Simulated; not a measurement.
# BeAu (P2_13): from the first guess to the electronic structure

Aim: bring BeAu (P2_13) to zero pressure, then compute its bands, density of states and charges.

Method: DFT r²SCAN, scalar-relativistic, plane waves, PAW (the target; the first runs use scalar-relativistic PBE).

**Measured values to compare with.**

From “Fermi surface, possible unconventional fermions, and unusually robust resistive critical fields in the chiral-structured superconductor AuBe”, 2018, arxiv:1812.02830, for a bulk crystal of BeAu at 300 K: lattice constant a 4.659 Å.

The runs below are set against these values where they give the same quantity.

### Step 1. The structure to begin with

The structure is cubic, space group P2_13 (No. 198). Conventional cell: a = 4.668 Å, b = 4.668 Å, c = 4.668 Å, α = 90.00°, β = 90.00°, γ = 90.00°. Be (site symmetry 3) has 7 Au at 2.47 to 2.53 Å as nearest neighbours. Around Au (site symmetry 3) lie 7 Be at 2.47 to 2.53 Å.

Structure file:

```cif
data_structure
_symmetry_space_group_name_H-M 'P 1'
_symmetry_Int_Tables_number 1
_cell_length_a 4.6680
_cell_length_b 4.6680
_cell_length_c 4.6680
_cell_angle_alpha 90.000
_cell_angle_beta 90.000
_cell_angle_gamma 90.000
_cell_volume 101.72
loop_
_atom_site_label
_atom_site_type_symbol
_atom_site_fract_x
_atom_site_fract_y
_atom_site_fract_z
_atom_site_occupancy
Be1 Be 0.84400 0.84400 0.84400 1
Be2 Be 0.65600 0.15600 0.34400 1
Be3 Be 0.34400 0.65600 0.15600 1
Be4 Be 0.15600 0.34400 0.65600 1
Au1 Au 0.15000 0.15000 0.15000 1
Au2 Au 0.35000 0.85000 0.65000 1
Au3 Au 0.65000 0.35000 0.85000 1
Au4 Au 0.85000 0.65000 0.35000 1
```

### Step 2. Full relaxation (PBE, 4×4×4 mesh)

input.yaml reads:

```yaml
crystal:
  lattice:
    - [4.668, 0.0, 0.0]
    - [0.0, 4.668, 0.0]
    - [0.0, 0.0, 4.668]
  atoms:
    - { symbol: Be, position: [0.844, 0.844, 0.844] }
    - { symbol: Be, position: [0.656, 0.156, 0.344] }
    - { symbol: Be, position: [0.344, 0.656, 0.156] }
    - { symbol: Be, position: [0.156, 0.344, 0.656] }
    - { symbol: Au, position: [0.15, 0.15, 0.15] }
    - { symbol: Au, position: [0.35, 0.85, 0.65] }
    - { symbol: Au, position: [0.65, 0.35, 0.85] }
    - { symbol: Au, position: [0.85, 0.65, 0.35] }
basis:
  ecutwfc: 420
  ecutrho_ratio: 4
kpoints:
  mp_grid: { grid: [4, 4, 4] }
hamiltonian:
  xc: pbe
scf:
  occupations: { method: gaussian, width: 0.05 }
output:
  forces: true
  stress: true
  eigenvalues: true
relax:
  f_tol: 0.03
  max_steps: 60
  cell: { stress_tol: 0.3 }
```

Run with:

```bash
> dft run input.yaml --threads 4 --pin off --max-ram 10240MiB --backend cpu --events-out ev --progress --plain --runs-dir out
```

Output:

```text
Warning: RAYON_NUM_THREADS=4 ignored (pool sized by the plan → 4); use --threads N
Engine: dft, x86_64-unknown-linux-gnu
Pseudopotentials: kind: paw
Pseudopotential: Be, paw, valence charge 2, recommended cutoff 420 eV (normal), Be.paw
Pseudopotential: Au, paw, valence charge 19, recommended cutoff 420 eV (normal), Au.paw
Functional definition: PBE
  parameter kappa = 0.804
  parameter beta = 0.06672455060314922
  exchange = pbe_x(kappa = kappa, mu = beta*pi^2/3)
  correlation = pbe_c(beta = beta)
Crystal: 8 atoms, lattice volume = 101.717 Å³
Basis set: ecut = 420 eV, 1935 PW (Γ), exchange–correlation on 64×64×64 points (8 copies of the dense FFT grid, shifted against one another)
Bands: 51, of which v1, the nominal top of the filled ones, is band 42 counted from 1 (41 counted from 0)
Symmetry: 12 space group operations
Space group: P213 (ITA 198), of the structure as read, at distance tolerance 4.7e-5 Å
k-points: 11 of 64 (time reversal used)
Non-local potential: Be, projectors of the file, l = 0: 2, l = 1: 2, l = 2: 1
Non-local potential: Au, projectors of the file, l = 0: 3, l = 1: 2, l = 2: 2, l = 3: 1
PAW form: soft (Blöchl's): semilocal exchange-correlation on the pseudo side does not see the compensation charge
PAW one-centre angular grid: Be, 110 points (default); XC on 64 Gauss nodes
PAW one-centre angular grid: Au, 590 points (default); XC on 64 Gauss nodes
Initial density: superposition of atomic densities (neutral atoms: chi_scale 0, normalization atom), corrected by the library's trained network
Initial wavefunctions: pseudopotential atomic-orbital guess
Functional: x = pbe(κ = 0.804, μ = 0.2195149727645171), c = pbe(β = 0.06672455060314922)
SCF iter   1: F=—  HF=-52969.492673 eV  |F-HF|=—  |Δ(HF+E_count)|=         —  Δρ=3.12e-3  dr2=2.51e-3  ethr=1.77e-3  ⟨swp⟩=7.2  Hψ=2313  notcnv=0  defer=11
preconditioner: auto → Resta (q_TF=auto, 2.643 Å⁻¹)  ε∞=8.7  [insulator: Δε(μ)=0.388 eV  Ē_g=9.577 eV  σ=0.050 eV  W_gap=0.50  n_scr=26 (ndim 8)  ℏωp=26.5 eV  f_vac=0.000  D(μ)=7.63/eV (n_scr^D=80)  ε∞_Penn≈8.7]
SCF iter   2: F=—  HF=-52969.492021 eV  |F-HF|=—  |Δ(HF+E_count)|=   6.51e-4  Δρ=1.74e-3  dr2=8.26e-4  ethr=2.99e-6  ⟨swp⟩=2.0  Hψ=926  notcnv=0  defer=19
SCF iter   3: F=—  HF=-52969.492442 eV  |F-HF|=—  |Δ(HF+E_count)|=   4.21e-4  Δρ=1.59e-4  dr2=2.46e-5  ethr=9.84e-7  ⟨swp⟩=2.5  Hψ=815  notcnv=0  defer=19
SCF iter   4: F=—  HF=-52969.492599 eV  |F-HF|=—  |Δ(HF+E_count)|=   1.57e-4  Δρ=8.10e-5  dr2=6.58e-6  ethr=2.92e-8  ⟨swp⟩=2.0  Hψ=818  notcnv=0  defer=19
SCF iter   5: F=—  HF=-52969.492598 eV  |F-HF|=—  |Δ(HF+E_count)|=   1.40e-6  Δρ=1.63e-5  dr2=2.56e-7  ethr=7.83e-9  ⟨swp⟩=2.1  Hψ=827  notcnv=0  defer=19
SCF iter   6: F=-52969.492598 eV  HF=-52969.492598 eV  |F-HF|=1.31e-8  |Δ(HF+E_count)|=   7.21e-9  Δρ=5.34e-6  dr2=2.81e-8  ethr=1.19e-10  ⟨swp⟩=8.6  Hψ=2253  notcnv=0
SCF 1 converged in 6 iterations: F = -52969.492598 eV  dr2 = 2.81e-8
relax step   1: F+E_penalty+E_count = -52969.49259762 eV  Δ(F+E_penalty+E_count) = +0.000e0 eV  max|allowed force component| = 8.603e-2 eV/Å  Δτ_max = 0.0000 Å  P = +4.871 GPa  Ω = 101.717 Å³  (6 SCF iters, dr2 threshold 1.00e-7 eV, accepted)
Crystal: 8 atoms, lattice volume = 107.002 Å³
Basis set: ecut = 420 eV, 2103 PW (Γ), exchange–correlation on 64×64×64 points (8 copies of the dense FFT grid, shifted against one another)
Initial density: handed on by an earlier stage of this run
Initial wavefunctions: those handed on with the density
iter 1 solved again at ethr=1.82e-4 eV; its pass at ethr=3.10e-3 eV (dr2=1.53e-1 eV) is discarded
SCF iter   1: F=—  HF=-52969.576575 eV  |F-HF|=—  |Δ(HF+E_count)|=         —  Δρ=9.37e-3  dr2=1.58e-1  ethr=1.82e-4  ⟨swp⟩=1.5  Hψ=2437  notcnv=0
preconditioner: auto → Resta (q_TF=auto, 2.620 Å⁻¹)  ε∞=8.9  [insulator: Δε(μ)=0.125 eV  Ē_g=9.210 eV  σ=0.050 eV  W_gap=0.75  n_scr=26 (ndim 8)  ℏωp=25.9 eV  f_vac=0.000  D(μ)=3.45/eV (n_scr^D=26)  ε∞_Penn≈8.9]
SCF iter   2: F=—  HF=-52969.537272 eV  |F-HF|=—  |Δ(HF+E_count)|=   3.93e-2  Δρ=3.71e-3  dr2=1.93e-2  ethr=1.82e-4  ⟨swp⟩=2.4  Hψ=882  notcnv=0
SCF iter   3: F=—  HF=-52969.531789 eV  |F-HF|=—  |Δ(HF+E_count)|=   5.48e-3  Δρ=1.38e-3  dr2=2.01e-3  ethr=2.30e-5  ⟨swp⟩=2.4  Hψ=833  notcnv=0
SCF iter   4: F=—  HF=-52969.531209 eV  |F-HF|=—  |Δ(HF+E_count)|=   5.79e-4  Δρ=1.71e-4  dr2=2.98e-5  ethr=2.40e-6  ⟨swp⟩=2.0  Hψ=850  notcnv=0
SCF iter   5: F=—  HF=-52969.531506 eV  |F-HF|=—  |Δ(HF+E_count)|=   2.96e-4  Δρ=3.85e-5  dr2=1.13e-6  ethr=3.55e-8  ⟨swp⟩=2.0  Hψ=1012  notcnv=0
SCF iter   6: F=-52969.531505 eV  HF=-52969.531505 eV  |F-HF|=1.44e-8  |Δ(HF+E_count)|=   1.27e-7  Δρ=6.08e-6  dr2=3.56e-8  ethr=9.52e-10  ⟨swp⟩=5.8  Hψ=2224  notcnv=0
SCF 2 converged in 6 iterations: F = -52969.531505 eV  dr2 = 3.56e-8
relax step   2: F+E_penalty+E_count = -52969.53150540 eV  Δ(F+E_penalty+E_count) = -3.891e-2 eV  max|allowed force component| = 7.615e-2 eV/Å  Δτ_max = 0.0125 Å  P = -2.703 GPa  Ω = 107.002 Å³  energy of the carried Pulay correction = -1.870e-3 eV  (6 SCF iters, dr2 threshold 8.00e-7 eV, accepted)
Crystal: 8 atoms, lattice volume = 105.235 Å³
iter 1 solved again at ethr=1.80e-5 eV; its pass at ethr=3.10e-3 eV (dr2=1.51e-2 eV) is discarded
SCF iter   1: F=—  HF=-52969.557964 eV  |F-HF|=—  |Δ(HF+E_count)|=         —  Δρ=2.84e-3  dr2=1.48e-2  ethr=1.80e-5  ⟨swp⟩=1.9  Hψ=2437  notcnv=0
preconditioner: auto → Resta (q_TF=auto, 2.628 Å⁻¹)  ε∞=9.1  [insulator: Δε(μ)=0.064 eV  Ē_g=9.195 eV  σ=0.050 eV  W_gap=0.58  n_scr=26 (ndim 8)  ℏωp=26.1 eV  f_vac=0.000  D(μ)=5.48/eV (n_scr^D=56)  ε∞_Penn≈9.1]
SCF iter   2: F=—  HF=-52969.554346 eV  |F-HF|=—  |Δ(HF+E_count)|=   3.62e-3  Δρ=1.17e-3  dr2=1.87e-3  ethr=1.76e-5  ⟨swp⟩=2.7  Hψ=854  notcnv=0
SCF iter   3: F=—  HF=-52969.553793 eV  |F-HF|=—  |Δ(HF+E_count)|=   5.53e-4  Δρ=4.43e-4  dr2=2.46e-4  ethr=2.23e-6  ⟨swp⟩=2.2  Hψ=824  notcnv=0
SCF iter   4: F=—  HF=-52969.553965 eV  |F-HF|=—  |Δ(HF+E_count)|=   1.72e-4  Δρ=6.38e-5  dr2=4.01e-6  ethr=2.93e-7  ⟨swp⟩=2.1  Hψ=876  notcnv=0
SCF iter   5: F=-52969.553964 eV  HF=-52969.553964 eV  |F-HF|=1.23e-7  |Δ(HF+E_count)|=   1.22e-6  Δρ=1.57e-5  dr2=2.14e-7  ethr=9.52e-10  ⟨swp⟩=6.3  Hψ=2271  notcnv=0
SCF 3 converged in 5 iterations: F = -52969.553964 eV  dr2 = 2.14e-7
relax step   3: F+E_penalty+E_count = -52969.55396381 eV  Δ(F+E_penalty+E_count) = -2.246e-2 eV  max|allowed force component| = 7.544e-2 eV/Å  Δτ_max = 0.0064 Å  P = -0.395 GPa  Ω = 105.235 Å³  energy of the carried Pulay correction = -1.256e-3 eV  (5 SCF iters, dr2 threshold 8.00e-7 eV, accepted)
Crystal: 8 atoms, lattice volume = 105.140 Å³
iter 1 solved again at ethr=2.74e-6 eV; its pass at ethr=3.10e-3 eV (dr2=2.30e-3 eV) is discarded
SCF iter   1: F=—  HF=-52969.564591 eV  |F-HF|=—  |Δ(HF+E_count)|=         —  Δρ=2.61e-3  dr2=2.60e-3  ethr=2.74e-6  ⟨swp⟩=2.2  Hψ=2271  notcnv=0
preconditioner: auto → Resta (q_TF=auto, 2.628 Å⁻¹)  ε∞=9.0  [insulator: Δε(μ)=0.118 eV  Ē_g=9.225 eV  σ=0.050 eV  W_gap=0.74  n_scr=26 (ndim 8)  ℏωp=26.1 eV  f_vac=0.000  D(μ)=3.52/eV (n_scr^D=26)  ε∞_Penn≈9.0]
SCF iter   2: F=—  HF=-52969.564206 eV  |F-HF|=—  |Δ(HF+E_count)|=   3.86e-4  Δρ=1.40e-3  dr2=8.16e-4  ethr=2.74e-6  ⟨swp⟩=1.0  Hψ=561  notcnv=0
SCF iter   3: F=—  HF=-52969.564068 eV  |F-HF|=—  |Δ(HF+E_count)|=   1.38e-4  Δρ=1.10e-4  dr2=1.47e-5  ethr=9.71e-7  ⟨swp⟩=2.6  Hψ=918  notcnv=0
SCF iter   4: F=—  HF=-52969.564293 eV  |F-HF|=—  |Δ(HF+E_count)|=   2.25e-4  Δρ=4.06e-5  dr2=1.84e-6  ethr=1.75e-8  ⟨swp⟩=2.0  Hψ=850  notcnv=0
SCF iter   5: F=-52969.564293 eV  HF=-52969.564293 eV  |F-HF|=2.09e-8  |Δ(HF+E_count)|=   4.53e-7  Δρ=9.41e-6  dr2=7.16e-8  ethr=4.66e-10  ⟨swp⟩=5.4  Hψ=2187  notcnv=0
SCF 4 converged in 5 iterations: F = -52969.564293 eV  dr2 = 7.16e-8
relax step   4: F+E_penalty+E_count = -52969.56429290 eV  Δ(F+E_penalty+E_count) = -1.033e-2 eV  max|allowed force component| = 4.889e-2 eV/Å  Δτ_max = 0.0202 Å  P = -0.324 GPa  Ω = 105.140 Å³  energy of the carried Pulay correction = -1.222e-3 eV  (5 SCF iters, dr2 threshold 3.91e-7 eV, accepted)
Crystal: 8 atoms, lattice volume = 104.870 Å³
iter 1 solved again at ethr=8.64e-6 eV; its pass at ethr=3.10e-3 eV (dr2=7.26e-3 eV) is discarded
SCF iter   1: F=—  HF=-52969.572397 eV  |F-HF|=—  |Δ(HF+E_count)|=         —  Δρ=4.37e-3  dr2=8.45e-3  ethr=8.64e-6  ⟨swp⟩=2.0  Hψ=2353  notcnv=0
preconditioner: auto → Resta (q_TF=auto, 2.629 Å⁻¹)  ε∞=9.0  [insulator: Δε(μ)=0.197 eV  Ē_g=9.228 eV  σ=0.050 eV  W_gap=0.75  n_scr=26 (ndim 8)  ℏωp=26.1 eV  f_vac=0.000  D(μ)=3.37/eV (n_scr^D=26)  ε∞_Penn≈9.0]
SCF iter   2: F=—  HF=-52969.571055 eV  |F-HF|=—  |Δ(HF+E_count)|=   1.34e-3  Δρ=2.37e-3  dr2=2.74e-3  ethr=8.64e-6  ⟨swp⟩=1.0  Hψ=561  notcnv=0
SCF iter   3: F=—  HF=-52969.570482 eV  |F-HF|=—  |Δ(HF+E_count)|=   5.73e-4  Δρ=2.64e-4  dr2=9.77e-5  ethr=3.26e-6  ⟨swp⟩=2.3  Hψ=892  notcnv=0
SCF iter   4: F=—  HF=-52969.570558 eV  |F-HF|=—  |Δ(HF+E_count)|=   7.58e-5  Δρ=9.63e-5  dr2=1.10e-5  ethr=1.16e-7  ⟨swp⟩=2.4  Hψ=891  notcnv=0
SCF iter   5: F=-52969.570555 eV  HF=-52969.570555 eV  |F-HF|=1.15e-8  |Δ(HF+E_count)|=   2.66e-6  Δρ=1.53e-5  dr2=1.33e-7  ethr=3.13e-10  ⟨swp⟩=4.2  Hψ=2507  notcnv=0
SCF 5 converged in 5 iterations: F = -52969.570555 eV  dr2 = 1.33e-7
relax step   5: F+E_penalty+E_count = -52969.57055520 eV  Δ(F+E_penalty+E_count) = -6.262e-3 eV  max|allowed force component| = 1.858e-2 eV/Å  Δτ_max = 0.0329 Å  P = +0.006 GPa  Ω = 104.870 Å³  energy of the carried Pulay correction = -1.127e-3 eV  (5 SCF iters, dr2 threshold 2.63e-7 eV, accepted)
Initial wavefunctions: pseudopotential atomic-orbital guess (no wavefunctions were taken with the density)
iter 1 solved again at ethr=5.35e-8 eV; its pass at ethr=3.10e-3 eV (dr2=4.49e-5 eV) is discarded
SCF iter   1: F=—  HF=-52969.571571 eV  |F-HF|=—  |Δ(HF+E_count)|=         —  Δρ=2.01e-4  dr2=1.74e-6  ethr=5.35e-8  ⟨swp⟩=3.0  Hψ=3810  notcnv=0
preconditioner: auto → Resta (q_TF=auto, 2.629 Å⁻¹)  ε∞=9.0  [insulator: Δε(μ)=0.198 eV  Ē_g=9.238 eV  σ=0.050 eV  W_gap=0.75  n_scr=26 (ndim 8)  ℏωp=26.1 eV  f_vac=0.000  D(μ)=3.37/eV (n_scr^D=26)  ε∞_Penn≈9.0]
SCF iter   2: F=—  HF=-52969.571718 eV  |F-HF|=—  |Δ(HF+E_count)|=   1.47e-4  Δρ=1.02e-4  dr2=4.54e-7  ethr=2.07e-9  ⟨swp⟩=2.1  Hψ=870  notcnv=0
SCF iter   3: F=—  HF=-52969.571745 eV  |F-HF|=—  |Δ(HF+E_count)|=   2.68e-5  Δρ=1.02e-5  dr2=1.80e-8  ethr=5.41e-10  ⟨swp⟩=2.0  Hψ=1024  notcnv=0
SCF iter   4: F=-52969.571745 eV  HF=-52969.571745 eV  |F-HF|=5.38e-10  |Δ(HF+E_count)|=   2.30e-7  Δρ=1.37e-6  dr2=2.02e-9  ethr=3.43e-12  ⟨swp⟩=5.6  Hψ=2061  notcnv=0
SCF 6 converged in 4 iterations: F = -52969.571745 eV  dr2 = 2.02e-9
relax step   6: F+E_penalty+E_count = -52969.57174498 eV  Δ(F+E_penalty+E_count) = -1.190e-3 eV  max|allowed force component| = 1.862e-2 eV/Å  Δτ_max = 0.0000 Å  P = +0.005 GPa  Ω = 104.870 Å³  stress off target by 4.79e-3 GPa  SCF on the basis re-selected at this cell (its energy is not comparable with the rows above)  (4 SCF iters)
basis re-selected at this cell: Δ(F+E_penalty+E_count) = -1.190e-3 eV, ΔP = -0.001 GPa vs the last step (what re-selecting the basis moved, of the pressure what is left beyond the Pulay correction that the steps carried, after the strain that the cell walked since its last selection, with what the two solves' SCF thresholds leave and, on support functions, any second-order correction that the steps lacked; it is no measure of the basis error at this ecutwfc). This SCF's stress stands 4.79e-3 GPa from its target on what of the cell is left free (relax.cell.stress_tol is 3.00e-1 GPa) and its largest allowed force component is 1.86e-2 eV/Å (relax.f_tol is 3.00e-2 eV/Å): within both
SCF converged after 4 iterations
Free energy (F): -52969.571745 eV
Harris-Foulkes:  -52969.571745 eV  (|F-HF|=5.38e-10)
Internal energy: -52969.567532 eV  (E = F + TS)
E sigma→0 (E₀):  -52969.569638 eV
Entropy (-TS):   -0.004213 eV (-0.527 meV/atom)
Fermi energy:    16.170883 eV
--- Per-component energies (eV) ---
  E_band       = -1141.688911
  E_kinetic    = 2489.923628
  E_local      = -9042.870778  (includes V_loc(G=0)·N_el)
  E_nonlocal   = 301.520778
  E_hartree    = 3868.987603
  E_xc         = -992.453609
  E_vxc        = -1186.436968  (∫ρ·V_xc dr)
  E_paw        = -39057.689650  (= ΣΔE_a)
  E_vpaw       = -1441.808952  (= ΣTr[D̂ρ^β])
  E_aug_tail   = 0.005658  (compensation charges beyond the density's cutoff)
  E_ewald      = -10536.991163
  E_smearing   = -0.004213  (= −TS)
  E_closure    = 0.000000  (closes the sum)
  Σ components = -52969.571745   (vs F -52969.571745, Δ=0.00e0)
--- Forces (eV/Å), atoms counted from 1 ---
  atom   1  Be    -0.01861582    -0.01861582    -0.01861582
  atom   2  Be     0.01861582     0.01861582    -0.01861582
  atom   3  Be    -0.01861582     0.01861582     0.01861582
  atom   4  Be     0.01861582    -0.01861582     0.01861582
  atom   5  Au    -0.00965251    -0.00965251    -0.00965251
  atom   6  Au     0.00965251     0.00965251    -0.00965251
  atom   7  Au    -0.00965251     0.00965251     0.00965251
  atom   8  Au     0.00965251    -0.00965251     0.00965251
  max |Σ_I F_I| component: 5.72e-17 eV/Å
--- Stress (GPa, compression-positive) ---
        0.004787      -0.000000       0.000000
       -0.000000       0.004787      -0.000000
        0.000000      -0.000000       0.004787
  P = ⅓ Tr σ = 0.0048 GPa (0.048 kbar)
--- Band table (eV; the first three rows and the last of 11) ---
  k-point 0: bands = ["-90.2536", "-90.2471", "-90.2471", "-90.2471", "-41.7185", "-41.7185", "-41.7185", "-41.6843", "-41.6843", "-41.6843", "-41.6599", "-41.6363", "-41.6363", "-41.6106", "-41.6106", "-41.6106", "5.6707", "9.0268", "9.0268", "9.0268", "9.8001", "9.8001", "9.8001", "10.1817", "10.1817", "10.1817", "10.4511", "10.9156", "10.9156", "11.1495", "11.1495", "11.1495", "12.0147", "12.0147", "12.0147", "12.6149", "12.6149", "13.9704", "13.9704", "13.9704", "15.6730", "15.6730", "15.6730", "20.3916", "20.3916", "20.7431", "20.7431", "20.7431", "21.4068", "21.4068", "21.4068"]
  k-point 1: bands = ["-90.2529", "-90.2488", "-90.2469", "-90.2464", "-41.7253", "-41.7212", "-41.7062", "-41.6970", "-41.6922", "-41.6661", "-41.6608", "-41.6336", "-41.6290", "-41.6157", "-41.6145", "-41.6113", "6.1233", "8.7121", "9.0524", "9.0641", "9.5897", "9.6746", "9.9928", "10.0646", "10.2906", "10.3367", "10.3672", "10.6352", "10.6406", "11.0468", "11.1405", "11.5920", "11.7454", "12.1674", "12.3313", "12.4112", "12.4802", "12.8551", "14.1464", "14.5657", "15.4372", "15.5229", "17.6705", "18.9293", "19.1937", "19.3222", "19.9558", "21.0411", "21.7329", "21.7797", "21.8794"]
  k-point 2: bands = ["-90.2510", "-90.2510", "-90.2465", "-90.2465", "-41.7252", "-41.7252", "-41.7030", "-41.7030", "-41.6819", "-41.6819", "-41.6385", "-41.6385", "-41.6202", "-41.6202", "-41.6178", "-41.6178", "7.3740", "7.3740", "9.0468", "9.0468", "9.5946", "9.5946", "9.9740", "9.9740", "10.2144", "10.2144", "10.3740", "10.3740", "11.1812", "11.1812", "11.4870", "11.4870", "11.7222", "11.7222", "12.2216", "12.2216", "12.7856", "12.7856", "14.4090", "14.4090", "15.8229", "15.8229", "17.1577", "17.1577", "18.9831", "18.9831", "21.3812", "21.3812", "22.0266", "22.0266", "22.8386"]
  k-point 10: bands = ["-90.2488", "-90.2488", "-90.2488", "-90.2488", "-41.7183", "-41.7183", "-41.7183", "-41.7183", "-41.6615", "-41.6615", "-41.6615", "-41.6615", "-41.6134", "-41.6134", "-41.6134", "-41.6134", "8.7123", "8.7123", "8.7123", "8.7123", "10.1293", "10.1293", "10.1293", "10.1293", "10.1709", "10.1709", "10.1709", "10.1709", "11.0267", "11.0267", "11.0267", "11.0267", "12.0882", "12.0882", "12.0882", "12.0882", "12.7641", "12.7641", "12.7641", "12.7641", "14.4791", "14.4791", "14.4791", "14.4791", "22.9608", "22.9608", "22.9608", "22.9608", "23.1710", "23.1710", "23.1710"]
--- Relaxed structure (5 steps of the walk, 5 accepted, 1 SCFs on fresh bases) ---
  F+E_penalty+E_count = -52969.57174498 eV   max|allowed force component| = 1.862e-2 eV/Å   (the final SCF, on the basis selected at the relaxed cell)
  cell:  # Å, volume = 104.8698 Å³
    - [4.715743689125492, -1.0271626370065257e-33, -2.5037089277034066e-33]
    - [-1.79753461476142e-33, 4.715743689125492, 3.851859888774472e-34]
    - [-8.345696425678021e-34, 5.135813185032629e-34, 4.715743689125492]
  atoms:
    - { symbol: Be, position: [0.8484551808600643, 0.8484551808600643, 0.8484551808600643] }
    - { symbol: Be, position: [0.6515448191399357, 0.15154481913993578, 0.3484551808600642] }
    - { symbol: Be, position: [0.3484551808600642, 0.6515448191399357, 0.15154481913993578] }
    - { symbol: Be, position: [0.15154481913993578, 0.3484551808600642, 0.6515448191399357] }
    - { symbol: Au, position: [0.158907800699097, 0.158907800699097, 0.158907800699097] }
    - { symbol: Au, position: [0.34109219930090295, 0.841092199300903, 0.658907800699097] }
    - { symbol: Au, position: [0.658907800699097, 0.34109219930090295, 0.841092199300903] }
    - { symbol: Au, position: [0.841092199300903, 0.658907800699097, 0.34109219930090295] }
```

It took 4 s on 4 threads of Intel Xeon 6975P-C (Granite Rapids), shared host; peak memory 0.48 GiB.

How the relaxation went:

| step | energy from step 1 (meV/atom) | largest force component (eV/Å) | pressure (GPa) | volume (Å³/atom) |
| --- | --- | --- | --- | --- |
| 1 | 0.0 | 0.086 | 4.87 | 12.715 |
| 2 | -4.9 | 0.076 | -2.70 | 13.375 |
| 3 | -7.7 | 0.075 | -0.40 | 13.154 |
| 4 | -9.0 | 0.049 | -0.32 | 13.143 |
| 5 | -9.7 | 0.019 | 0.01 | 13.109 |
| 6 | -9.9 | 0.019 | 0.00 | 13.109 |

Step 1 is the start. Step 6 repeats the geometry before it on a plane-wave basis chosen anew for the final cell, which shifts the energy by -0.1 meV/atom.

This gives: volume 13.109 Å³/atom, pressure 0.00 GPa, no gap.

(Part 1 of 2 ends here.)
